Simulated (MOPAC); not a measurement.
**C9H16 (SMILES C#CCCCCCCC) at RM1**

Aim: the adiabatic ionisation energy of C9H16 at RM1, from 2 runs. 

Program for the calculation: MOPAC 23.2.5.

17 further runs of the same task are left out: 1 that didn't finish, 16 set aside as unsound or not needed.

**Experimental background.**

From CRC Handbook of Chemistry and Physics, for the gas at 298.15 K: heat of formation 14.9 kcal/mol.

The results are compared with them further down.

### Step 1. The molecule

C9H16: 25 atoms, total charge 0, spin state singlet. As SMILES, `C#CCCCCCCC`. All atoms were displaced at random from a relaxed shape. The run starts from this shape.

Some bond lengths: C1–C2 1.205 Å, C2–C3 1.447 Å, C3–C4 1.508 Å, C4–C5 1.542 Å, C5–C6 1.527 Å, C6–C7 1.515 Å, C7–C8 1.552 Å, C8–C9 1.519 Å, C1–H10 1.038 Å, C3–H11 1.099 Å, C3–H12 1.107 Å, C4–H13 1.096 Å, C4–H14 1.098 Å, C5–H15 1.106 Å, C5–H16 1.086 Å, C6–H17 1.117 Å. Some angles: C1–C2–C3 178.9°, C2–C3–C4 111.0°, C3–C4–C5 113.6°, C4–C5–C6 114.0°, C5–C6–C7 113.3°, C6–C7–C8 111.0°, C7–C8–C9 111.4°, C2–C1–H10 177.9°, C2–C3–H11 108.0°, C2–C3–H12 109.2°.

### Step 2. A geometry optimisation at RM1

input.mop

```
RM1 GRADIENTS CYCLES=300 BONDS DISP GNORM=0.02 AUX(PRECISION=6) THREADS=1

C#CCCCCCCC
C -3.503577 1 2.537185 1 -1.812317 1
C -2.521199 1 2.307005 1 -1.154368 1
C -1.326314 1 2.049054 1 -0.379475 1
C -0.225875 1 1.497642 1 -1.250764 1
C 1.122497 1 1.341545 1 -0.518674 1
C 1.080506 1 0.369034 1 0.658101 1
C 0.759162 1 -1.053445 1 0.248845 1
C 0.933857 1 -2.028795 1 1.443899 1
C 0.585888 1 -3.454963 1 1.051822 1
H -4.332921 1 2.720160 1 -2.408826 1
H -1.580481 1 1.324138 1 0.407018 1
H -0.992358 1 2.989613 1 0.100038 1
H -0.069074 1 2.168359 1 -2.103619 1
H -0.527043 1 0.531716 1 -1.676433 1
H 1.877439 1 0.990432 1 -1.247102 1
H 1.429117 1 2.323446 1 -0.170481 1
H 2.091883 1 0.375527 1 1.131687 1
H 0.386068 1 0.729195 1 1.415362 1
H 1.399261 1 -1.408728 1 -0.544709 1
H -0.257541 1 -1.129010 1 -0.078029 1
H 0.269758 1 -1.710474 1 2.279394 1
H 1.962714 1 -1.981037 1 1.779328 1
H 1.225917 1 -3.802553 1 0.227324 1
H 0.716927 1 -4.119745 1 1.901973 1
H -0.445358 1 -3.529664 1 0.714734 1
```

Command:

```
$ mopac input.mop
```

input.out:

```text
MOPAC v23.2.5
RM1 CALCULATION RESULTS
[...]
 *  GNORM      - EXIT WHEN GRADIENT NORM DROPS BELOW 0.020
[...]
           Empirical Formula: C9 H16  =    25 atoms
      MOLECULAR POINT GROUP   :   C1
[...]
 CYCLE:     1 TIME:   0.008 TIME LEFT:  2.00D  GRAD.:   120.960 HEAT:  14.60664
[...]
 CYCLE:   222 TIME:   0.008 TIME LEFT:  2.00D  GRAD.:     0.029 HEAT:  9.830659
[...]
     SCF FIELD WAS ACHIEVED
[...]
                              SUM =          9.83066 KCAL/MOL = FINAL HEAT OF FORMATION
          TOTAL ENERGY            =      -1354.59476 EV
          ELECTRONIC ENERGY       =      -7138.92687 EV
          CORE-CORE REPULSION     =       5784.33211 EV
          COSMO AREA              =        200.45 SQUARE ANGSTROMS
          COSMO VOLUME            =        199.17 CUBIC ANGSTROMS
          GRADIENT NORM           =          0.02880          =       0.00576 PER ATOM
          IONIZATION POTENTIAL    =         10.489741 EV
          HOMO LUMO ENERGIES (EV) =        -10.490  2.306
          NO. OF FILLED LEVELS    =         26
          MOLECULAR WEIGHT        =        124.2254         POINT GROUP:  C1
[...]
                             CARTESIAN COORDINATES
   1    C       -3.447780508     2.510795437    -1.791131542
   2    C       -2.493168645     2.241183951    -1.152441791
   3    C       -1.333868010     1.913789557    -0.367620246
   4    C       -0.187854184     1.463102799    -1.274850977
   5    C        1.132531432     1.363572478    -0.518896071
   6    C        1.100666118     0.408902940     0.670487966
   7    C        0.719298641    -1.011235027     0.263943327
   8    C        0.944738979    -1.983731874     1.420249863
   9    C        0.515848950    -3.389648311     1.033206431
  10    H       -4.300259096     2.751323844    -2.360087866
  11    H       -1.606641989     1.123948275     0.366585625
  12    H       -1.039563463     2.795181637     0.244067839
  13    H       -0.072778603     2.176731811    -2.120095879
[...]
              NET ATOMIC CHARGES AND DIPOLE CONTRIBUTIONS
  ATOM NO.   TYPE          CHARGE      No. of ELECS.   s-Pop       p-Pop
    1          C          -0.203315        4.2033     1.20516     2.99815
    2          C          -0.147429        4.1474     1.19867     2.94876
    3          C          -0.013184        4.0132     1.13578     2.87740
    4          C          -0.120425        4.1204     1.16973     2.95069
    5          C          -0.121188        4.1212     1.16979     2.95140
    6          C          -0.121442        4.1214     1.16956     2.95188
    7          C          -0.122189        4.1222     1.17039     2.95180
    8          C          -0.113295        4.1133     1.16722     2.94608
    9          C          -0.177115        4.1771     1.15573     3.02139
   10          H           0.190001        0.8100     0.81000
   11          H           0.077864        0.9221     0.92214
   12          H           0.075835        0.9242     0.92417
[...]
 DIPOLE           X         Y         Z       TOTAL
 POINT-CHG.     0.573    -0.196     0.269     0.663
 HYBRID        -0.155     0.030    -0.087     0.180
 SUM            0.418    -0.166     0.183     0.486
[...]
 * JOB ENDED NORMALLY *
[...]
```

Wall time 2.3 s (1 thread of Arm Neoverse N1, shared host).

Step by step:

| step | energy from the first frame kept (eV) | largest force (eV/Å) |
| --- | --- | --- |
| 0 | 0.0000 | 3.0711 |
| 9 | -0.1970 | 0.2247 |
| 18 | -0.2014 | 0.1160 |
| 27 | -0.2035 | 0.0234 |
| 36 | -0.2039 | 0.0119 |
| 45 | -0.2049 | 0.0226 |
| 54 | -0.2063 | 0.0136 |
| 63 | -0.2064 | 0.0205 |
| 72 | -0.2066 | 0.0048 |
| 81 | -0.2067 | 0.0044 |
| 90 | -0.2068 | 0.0035 |
| 99 | -0.2068 | 0.0027 |
| 108 | -0.2068 | 0.0019 |
| 117 | -0.2068 | 0.0030 |
| 126 | -0.2068 | 0.0015 |
| 135 | -0.2068 | 0.0215 |
| 144 | -0.2069 | 0.0197 |
| 153 | -0.2070 | 0.0116 |
| 162 | -0.2070 | 0.0155 |
| 171 | -0.2071 | 0.0089 |
| 180 | -0.2071 | 0.0042 |
| 189 | -0.2071 | 0.0052 |
| 198 | -0.2071 | 0.0054 |
| 207 | -0.2071 | 0.0009 |
| 216 | -0.2071 | 0.0011 |
| 221 | -0.2071 | 0.0005 |

After the run. Some bond lengths: C1–C2 1.180 Å, C2–C3 1.438 Å, C3–C4 1.530 Å, C4–C5 1.525 Å, C5–C6 1.525 Å, C6–C7 1.526 Å, C7–C8 1.528 Å, C8–C9 1.520 Å, C1–H10 1.053 Å, C3–H11 1.112 Å, C3–H12 1.112 Å, C4–H13 1.112 Å, C4–H14 1.110 Å, C5–H15 1.112 Å, C5–H16 1.112 Å, C6–H17 1.113 Å. Some angles: C1–C2–C3 179.7°, C2–C3–C4 110.3°, C3–C4–C5 112.0°, C4–C5–C6 114.2°, C5–C6–C7 112.3°, C6–C7–C8 110.7°, C7–C8–C9 110.8°, C2–C1–H10 179.9°, C2–C3–H11 108.9°, C2–C3–H12 109.5°.

### Step 3. The doublet cation: a geometry optimisation at RM1

c9h16.mop

```
RM1 CYCLES=300 DOUBLET DISP GNORM=0.05 CHARGE=1 AUX(PRECISION=6) T=10M THREADS=1
job C9H16

C     -3.447781 1     2.510795 1    -1.791132 1
C     -2.493169 1     2.241184 1    -1.152442 1
C     -1.333868 1     1.913790 1    -0.367620 1
C     -0.187854 1     1.463103 1    -1.274851 1
C      1.132531 1     1.363572 1    -0.518896 1
C      1.100666 1     0.408903 1     0.670488 1
C      0.719299 1    -1.011235 1     0.263943 1
C      0.944739 1    -1.983732 1     1.420250 1
C      0.515849 1    -3.389648 1     1.033206 1
H     -4.300259 1     2.751324 1    -2.360088 1
H     -1.606642 1     1.123948 1     0.366586 1
H     -1.039563 1     2.795182 1     0.244068 1
H     -0.072779 1     2.176732 1    -2.120096 1
H     -0.441507 1     0.502181 1    -1.768543 1
H      1.935432 1     1.057474 1    -1.224623 1
H      1.443450 1     2.373483 1    -0.172375 1
H      2.100288 1     0.411143 1     1.158817 1
H      0.418128 1     0.783223 1     1.462022 1
H      1.301370 1    -1.331207 1    -0.625746 1
H     -0.341607 1    -1.054226 1    -0.060682 1
H      0.390714 1    -1.648707 1     2.322607 1
H      2.011337 1    -1.983060 1     1.730045 1
H      1.069582 1    -3.769227 1     0.162385 1
H      0.681683 1    -4.107640 1     1.849446 1
H     -0.552282 1    -3.445164 1     0.778066 1
```

Command:

```
$ mopac c9h16.mop
```

c9h16.out, cut to the lines that bear on the results:

```text
MOPAC v23.2.5
RM1 CALCULATION RESULTS
[...]
 *  GNORM      - EXIT WHEN GRADIENT NORM DROPS BELOW 0.050
[...]
           Empirical Formula: C9 H16  =    25 atoms
      MOLECULAR POINT GROUP   :   C1
[...]
 CYCLE:     1 TIME:   0.516 TIME LEFT:  9.99M  GRAD.:   214.728 HEAT:  243.2972
[...]
 CYCLE:   246 TIME:   0.008 TIME LEFT:  9.94M  GRAD.:     0.067 HEAT:  235.2109
[...]
     SCF FIELD WAS ACHIEVED
[...]
                              SUM =        235.21090 KCAL/MOL = FINAL HEAT OF FORMATION
          TOTAL ENERGY            =      -1344.82135 EV
          ELECTRONIC ENERGY       =      -7138.76126 EV
          CORE-CORE REPULSION     =       5793.93990 EV
          COSMO AREA              =        200.68 SQUARE ANGSTROMS
          COSMO VOLUME            =        198.31 CUBIC ANGSTROMS
          GRADIENT NORM           =          0.06709          =       0.01342 PER ATOM
          IONIZATION POTENTIAL    =         13.909675 EV
          ALPHA SOMO LUMO (EV)    =        -13.915 -4.779
          BETA  SOMO LUMO (EV)    =        -13.910 -8.918
          NO. OF ALPHA ELECTRONS  =         26
          NO. OF BETA  ELECTRONS  =         25
          MOLECULAR WEIGHT        =        124.2254         POINT GROUP:  C1
[...]
                             CARTESIAN COORDINATES
[...]
              NET ATOMIC CHARGES AND DIPOLE CONTRIBUTIONS
  ATOM NO.   TYPE          CHARGE      No. of ELECS.   s-Pop       p-Pop
    1          C           0.147332        3.8527     1.24999     2.60267
    2          C          -0.060514        4.0605     1.20551     2.85500
    3          C          -0.050650        4.0506     1.16402     2.88663
    4          C          -0.132660        4.1327     1.17586     2.95680
    5          C          -0.154309        4.1543     1.17421     2.98010
    6          C          -0.107419        4.1074     1.17707     2.93035
    7          C          -0.134482        4.1345     1.17248     2.96200
    8          C          -0.112413        4.1124     1.16713     2.94528
    9          C          -0.185033        4.1850     1.15563     3.02940
   10          H           0.250332        0.7497     0.74967
   11          H           0.269819        0.7302     0.73018
   12          H           0.209285        0.7907     0.79071
[...]
                    (S**2)  =    0.780593
[...]
 * JOB ENDED NORMALLY *
[...]
```

Wall time 4.2 s (1 thread of Arm Neoverse N1, shared host).

Step by step:

| step | energy from the first frame kept (eV) | largest force (eV/Å) |
| --- | --- | --- |
| 0 | 0.0000 | 7.2754 |
| 10 | -0.2833 | 0.1494 |
| 20 | -0.2883 | 0.0980 |
| 30 | -0.2899 | 0.0203 |
| 40 | -0.2903 | 0.0097 |
| 50 | -0.2905 | 0.0064 |
| 60 | -0.2909 | 0.0077 |
| 70 | -0.2913 | 0.0081 |
| 80 | -0.2914 | 0.0067 |
| 90 | -0.2916 | 0.0026 |
| 100 | -0.2917 | 0.0033 |
| 110 | -0.2919 | 0.0048 |
| 120 | -0.2921 | 0.0066 |
| 130 | -0.2924 | 0.0122 |
| 140 | -0.2990 | 0.0489 |
| 150 | -0.3246 | 0.0724 |
| 160 | -0.3283 | 0.0725 |
| 170 | -0.3351 | 0.0631 |
| 180 | -0.3406 | 0.0171 |
| 190 | -0.3434 | 0.0409 |
| 200 | -0.3483 | 0.0299 |
| 210 | -0.3489 | 0.0201 |
| 220 | -0.3499 | 0.0943 |
| 230 | -0.3506 | 0.0076 |
| 240 | -0.3507 | 0.0066 |
| 245 | -0.3507 | 0.0012 |

After the run. Some bond lengths: C1–C2 1.224 Å, C2–C3 1.382 Å, C3–C4 1.515 Å, C4–C5 1.526 Å, C5–C6 1.527 Å, C6–C7 1.524 Å, C7–C8 1.528 Å, C8–C9 1.520 Å, C1–H10 1.067 Å, C3–H11 1.191 Å, C3–H12 1.137 Å, C4–H13 1.116 Å, C4–H14 1.112 Å, C5–H15 1.112 Å, C5–H16 1.112 Å, C6–H17 1.112 Å. Some angles: C1–C2–C3 179.6°, C2–C3–C4 116.2°, C3–C4–C5 110.1°, C4–C5–C6 111.8°, C5–C6–C7 112.6°, C6–C7–C8 110.8°, C7–C8–C9 110.6°, C2–C1–H10 179.7°, C2–C3–H11 109.4°, C2–C3–H12 113.0°.

### Step 4. Summary of results

At RM1:

```
                                                               quantity           value
                                    run 1, RM1: total energy at the end    -49.78044 Eh
                                              run 1, RM1: dipole moment          0.49 D
                                                run 1, RM1: HOMO energy       -10.49 eV
                                                run 1, RM1: LUMO energy         2.31 eV
                                              run 1, RM1: HOMO–LUMO gap        12.80 eV
                                          run 1, RM1: heat of formation    9.8 kcal/mol
                                doublet cation: total energy at the end    -49.42127 Eh
                             doublet cation: HOMO energy (over α and β)       -13.91 eV
                             doublet cation: LUMO energy (over α and β)        -8.92 eV
                                      doublet cation: heat of formation  235.2 kcal/mol
                                                   doublet cation: ⟨S²⟩           0.781
adiabatic ionisation energy (to the doublet cation, no zero-point term)        9.773 eV
```

What this shows: The adiabatic ionisation energy (to the doublet cation, no zero-point term) is 9.77 eV (225 kcal/mol). The optimisation (run 1, RM1) took 221 steps and changed the energy by -0.207 eV. The measured heat of formation at 298 K is 14.9 kcal/mol (CRC Handbook of Chemistry and Physics); the method is off by -5.1 kcal/mol. The optimisation (doublet cation) took 245 steps and changed the energy by -0.351 eV.
